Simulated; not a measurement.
# Ti: stress in a strained cell

Ti is deformed so: zz strain of -2 %. What stress and forces result, by LAPW, PAW and all-electron datasets made for the crystal?

Computed with an electronic-structure code (DFT LDA, scalar-relativistic, unless a step's input says otherwise).

## Step 1: The system as given

It takes space group Fm-3m (No. 225, cubic). The conventional cell has a = 4.060 Å, b = 4.060 Å, c = 4.060 Å, α = 90.00°, β = 90.00°, γ = 90.00°. Ti (site symmetry m-3m) is surrounded by 12 Ti at 2.87 Å.

Coordinates:

```cif
data_structure
_symmetry_space_group_name_H-M 'Fm-3m'
_symmetry_Int_Tables_number 225
_cell_length_a 4.0600
_cell_length_b 4.0600
_cell_length_c 4.0600
_cell_angle_alpha 90.000
_cell_angle_beta 90.000
_cell_angle_gamma 90.000
_cell_volume 66.92
loop_
_atom_site_label
_atom_site_type_symbol
_atom_site_symmetry_multiplicity
_atom_site_Wyckoff_symbol
_atom_site_fract_x
_atom_site_fract_y
_atom_site_fract_z
_atom_site_occupancy
Ti1 Ti 4 a 0.00000 0.00000 0.00000 1
```

The file gives the conventional cell by its symmetry; the runs use the cell typed in the input.

## Step 2: The deformed structure

Space group Fm-3m before, I4/mmm after.

## Step 3: Full-potential LAPW

Contents of input.yaml:

```yaml
crystal:
  lattice:
    - [0.0, 2.03, 1.9894]
    - [2.03, 0.0, 1.9894]
    - [2.03, 2.03, 0.0]
  atoms:
    - { symbol: Ti, position: [0.0, 0.0, 0.0] }
kpoints:
  mp_grid: { grid: [14, 14, 14] }
  band_path:
    path:
      - [0.0, 0.0, 0.0]
      - [0.0, 0.5, 0.5]
      - [0.25, 0.75, 0.5]
      - [0.0, 0.5, 0.0]
      - [0.0, 0.0, 0.0]
      - [0.5, 0.5, 0.0]
      - [0.3801541025, 0.6198458975, 0.0]
      - [-0.3801541025, 0.3801541025, 0.0]
      - [0.0, 0.0, 0.0]
    npoints: 5
scf:
  occupations: { method: fermi_dirac, width: 0.05 }
hamiltonian:
  xc: lda
  pseudopotentials: { kind: all_electron, lapw: { basis_error: 0.00025 } }
output:
  forces: true
  stress: true
  eigenvalues: true
```

The run is started by

```sh
dft run input.yaml --threads 1 --pin off --max-ram 3072MiB --backend cpu --events-out ev --progress --plain --runs-dir out
```

The log of the run, cut to the lines that bear on the results:

```text
LAPW: plane waves up to 8.329 Å⁻¹, error target 2.5e-4 eV per atom; small_component_spin mean_spin; Ti in spheres of 1.421 Å, 12 of its electrons in bands, Dirac shells []
[...]
Pseudopotentials: kind: all_electron
Pseudopotential: Ti, LAPW, valence charge 12, Koelling and Harmon's equation, gaussian nucleus
Functional definition: SPW92
[...]
Crystal: 1 atoms, lattice volume = 16.396 Å³
Basis set: ecut = 264.3302463312132 eV, 169 PW (Γ), exchange–correlation at level 2
Bands: 10, of which v1, the nominal top of the filled ones, is band 6 counted from 1 (5 counted from 0)
Symmetry: 16 space group operations
Space group: I4/mmm (ITA 139), of the structure as read, at distance tolerance 2.5e-5 Å
k-points: 244 of 2744
[...]
SCF iter   1: F=—  HF=-23184.165796 eV  |F-HF|=—  |Δ(HF+E_count)|=         —  Δρ=2.02e-2  dr2=4.06e-2  ethr=3.32e-4  ⟨swp⟩=2.9  Hψ=18311  notcnv=0
[...]
the basis was enlarged: its passes take 243.8 KiB over the memory plan, 1 of 1 planned eigensolver slots
[...]
SCF iter   6: F=-23184.015901 eV  HF=-23184.015901 eV  |F-HF|=2.51e-9  |Δ(HF+E_count)|=   2.08e-7  Δρ=3.08e-6  dr2=1.10e-9  ethr=6.68e-10  ⟨swp⟩=2.4  Hψ=7299  notcnv=0
[...]
NSCF: frozen V_eff on 41 k-points
SCF converged after 6 iterations
Free energy (F): -23184.015901 eV
[...]
E sigma→0 (E₀):  -23184.008691 eV
Entropy (-TS):   -0.014420 eV (-14.420 meV/atom)
Fermi energy:    14.317295 eV
[...]
--- Forces (eV/Å), atoms counted from 1 ---
  atom   1  Ti     0.00000000     0.00000000    -0.00000000
[...]
--- Stress (GPa, compression-positive) ---
       -2.864807       0.000000       0.000000
        0.000000      -2.864807       0.000000
        0.000000       0.000000      -2.314132
  P = ⅓ Tr σ = -2.6812 GPa (-26.812 kbar)
--- Band table (eV; the first three rows and the last of 244) ---
  k-point 0: bands = ["-41.6718", "-17.7681", "-17.7681", "-17.7645", "8.1961", "15.1524", "15.1524", "15.3214", "16.8520", "17.0488"]
[...]
```

It took 11 s on 1 thread of Arm Neoverse V2, shared host; peak memory 0.36 GiB.

In short: pressure -2.68 GPa; no gap.

## Step 4: PAW on the default files

Contents of input.yaml:

```yaml
crystal:
  lattice:
    - [0.0, 2.03, 1.9894]
    - [2.03, 0.0, 1.9894]
    - [2.03, 2.03, 0.0]
  atoms:
    - { symbol: Ti, position: [0.0, 0.0, 0.0] }
kpoints:
  mp_grid: { grid: [14, 14, 14] }
scf:
  occupations: { method: fermi_dirac, width: 0.05 }
hamiltonian:
  xc: lda
  pseudopotentials: { kind: paw }
output:
  forces: true
  stress: true
  eigenvalues: true
  efg: { contact_densities: true }
```

The run is started by

```sh
dft run input.yaml --threads 1 --pin off --max-ram 3072MiB --backend cpu --events-out ev --progress --plain --runs-dir out
```

The log of the run, cut to the lines that bear on the results:

```text
[...]
Pseudopotentials: kind: paw
Pseudopotential: Ti, paw, valence charge 12, recommended cutoff 420 eV (normal)
[... 1 set-up line as earlier in the session ...]
[...]
Crystal: 1 atoms, lattice volume = 16.396 Å³
Basis set: ecut = 420 eV, 331 PW (Γ)
Bands: 10, of which v1, the nominal top of the filled ones, is band 6 counted from 1 (5 counted from 0)
[... 2 set-up lines as earlier in the session ...]
k-points: 244 of 2744
[...]
SCF iter   1: F=—  HF=-2450.252798 eV  |F-HF|=—  |Δ(HF+E_count)|=         —  Δρ=6.11e-3  dr2=2.11e-3  ethr=1.77e-3  ⟨swp⟩=4.5  Hψ=13051  notcnv=0
[...]
SCF iter   6: F=-2450.252526 eV  HF=-2450.252526 eV  |F-HF|=5.91e-12  |Δ(HF+E_count)|=   1.32e-9  Δρ=5.07e-7  dr2=8.94e-12  ethr=3.56e-11  ⟨swp⟩=2.0  Hψ=7180  notcnv=0
[...]
SCF converged after 6 iterations
Free energy (F): -2450.252526 eV
[...]
E sigma→0 (E₀):  -2450.245312 eV
Entropy (-TS):   -0.014428 eV (-14.428 meV/atom)
Fermi energy:    13.874161 eV
[...]
--- Forces (eV/Å), atoms counted from 1 ---
  atom   1  Ti    -0.00000000    -0.00000000    -0.00000000
[...]
--- Stress (GPa, compression-positive) ---
       -2.875006       0.000000       0.000000
        0.000000      -2.875006       0.000000
        0.000000       0.000000      -2.324482
  P = ⅓ Tr σ = -2.6915 GPa (-26.915 kbar)
--- PAW observables at the nuclei: V_zz in 10²¹ V/m², potentials from the cell's mean, atoms counted from 1 ---
  atom   1  Ti V_zz =    +0.200635   η = 0.0000   by run symmetry: allowed
            electrostatic potential = -2532.183332 V   contact ρ = 56426.630082 e/Å³
--- Band table (eV; the first three rows and the last of 244) ---
  k-point 0: bands = ["-42.1258", "-18.2190", "-18.2190", "-18.2154", "7.7526", "14.7086", "14.7086", "14.8775", "16.4070", "16.6036"]
[...]
```

Run time: 2.4 s. Hardware: 1 thread of Arm Neoverse V2, shared host; peak memory 0.34 GiB.

Read from it: pressure -2.69 GPa; no gap; Vzz Ti 0.20 (η = 0.00) (10²¹ V/m²).

## Step 5: Datasets made for this crystal

Edit input.yaml of step 4 so:

```diff
@@ -13,3 +13,3 @@
   xc: lda
-  pseudopotentials: { kind: paw }
+  pseudopotentials: { kind: all_electron, datasets: crystal }
 output:
```

The run is started by

```sh
dft run input.yaml --threads 1 --pin off --max-ram 3072MiB --backend cpu --events-out ev --progress --plain --runs-dir out
```

The log of the run, cut to the lines that bear on the results:

```text
[...]
band count auto-derived: 7 (N_el = 4.0; filled up to band 2; 6 by the electrons, moments and atoms)
[...]
[... 1 set-up line as earlier in the session ...]
Pseudopotential: Ti, paw, valence charge 12, recommended cutoff 280 eV (normal), Koelling and Harmon's equation, gaussian nucleus
[... 1 set-up line as earlier in the session ...]
[...]
Crystal: 1 atoms, lattice volume = 16.396 Å³
Basis set: ecut = 280 eV, 169 PW (Γ)
Bands: 7, of which v1, the nominal top of the filled ones, is band 2 counted from 1 (1 counted from 0)
[... 2 set-up lines as earlier in the session ...]
k-points: 244 of 2744
[...]
SCF iter   1: F=—  HF=-23184.252776 eV  |F-HF|=—  |Δ(HF+E_count)|=         —  Δρ=5.88e-2  dr2=5.69e-1  ethr=1.42e-2  ⟨swp⟩=2.1  Hψ=10660  notcnv=0
[...]
Fermi energy:    14.317250 eV
[...]
  The terms above E_closure are by the made datasets' own strengths, without shells solved beside the bands.
--- Forces (eV/Å), atoms counted from 1 ---
  atom   1  Ti     0.00000000     0.00000000    -0.00000000
[...]
--- Stress (GPa, compression-positive) ---
       -2.862988       0.000000       0.000000
        0.000000      -2.862988       0.000000
        0.000000       0.000000      -2.312209
  P = ⅓ Tr σ = -2.6794 GPa (-26.794 kbar)
  It holds what live shells' own plane waves past their cutoff add
--- PAW observables at the nuclei: V_zz in 10²¹ V/m², potentials from the cell's mean, atoms counted from 1 ---
  atom   1  Ti V_zz =    +0.200100   η = 0.0000   by run symmetry: allowed
            electrostatic potential = -2529.137440 V   contact ρ = 56473.139987 e/Å³
--- Band table (eV; the first three rows and the last of 244) ---
  k-point 0: bands = ["8.1961", "15.1524", "15.1524", "15.3213", "16.8520"]
[...]
```

Run time: 4.6 s. Hardware: 1 thread of Arm Neoverse V2, shared host; peak memory 0.36 GiB.

In short: pressure -2.68 GPa; no gap; Vzz Ti 0.20 (η = 0.00) (10²¹ V/m²).

## Step 6: Side by side

Stress (GPa, compression positive):

| method | xx | yy | zz | yz | xz | xy |
| --- | --- | --- | --- | --- | --- | --- |
| LAPW | -2.86 | -2.86 | -2.31 | 0.00 | 0.00 | 0.00 |
| PAW | -2.88 | -2.88 | -2.32 | 0.00 | 0.00 | 0.00 |
| crystal datasets | -2.86 | -2.86 | -2.31 | 0.00 | 0.00 | 0.00 |

| method | pressure (GPa) | Vzz Ti (10²¹ V/m²) | SCF cycles, all passes |
| --- | --- | --- | --- |
| LAPW | -2.68 | – | 6 |
| PAW | -2.69 | 0.20 | 6 |
| crystal datasets | -2.68 | 0.20 | 7 |

## Step 7: Outcome

| quantity | value |
| --- | --- |
| pressure | LAPW -2.68, PAW -2.69, crystal datasets -2.68 GPa |
| largest shear or deviatoric stress (LAPW) | 0.37 GPa |

The largest part of the stress beyond the pressure is 0.37 GPa in size, in the zz component. No run of the undeformed cell stands beside it, so the pressure holds what the given cell had before the change. PAW: stress within 0.01 GPa of LAPW. Crystal datasets: stress within 0.01 GPa of LAPW.
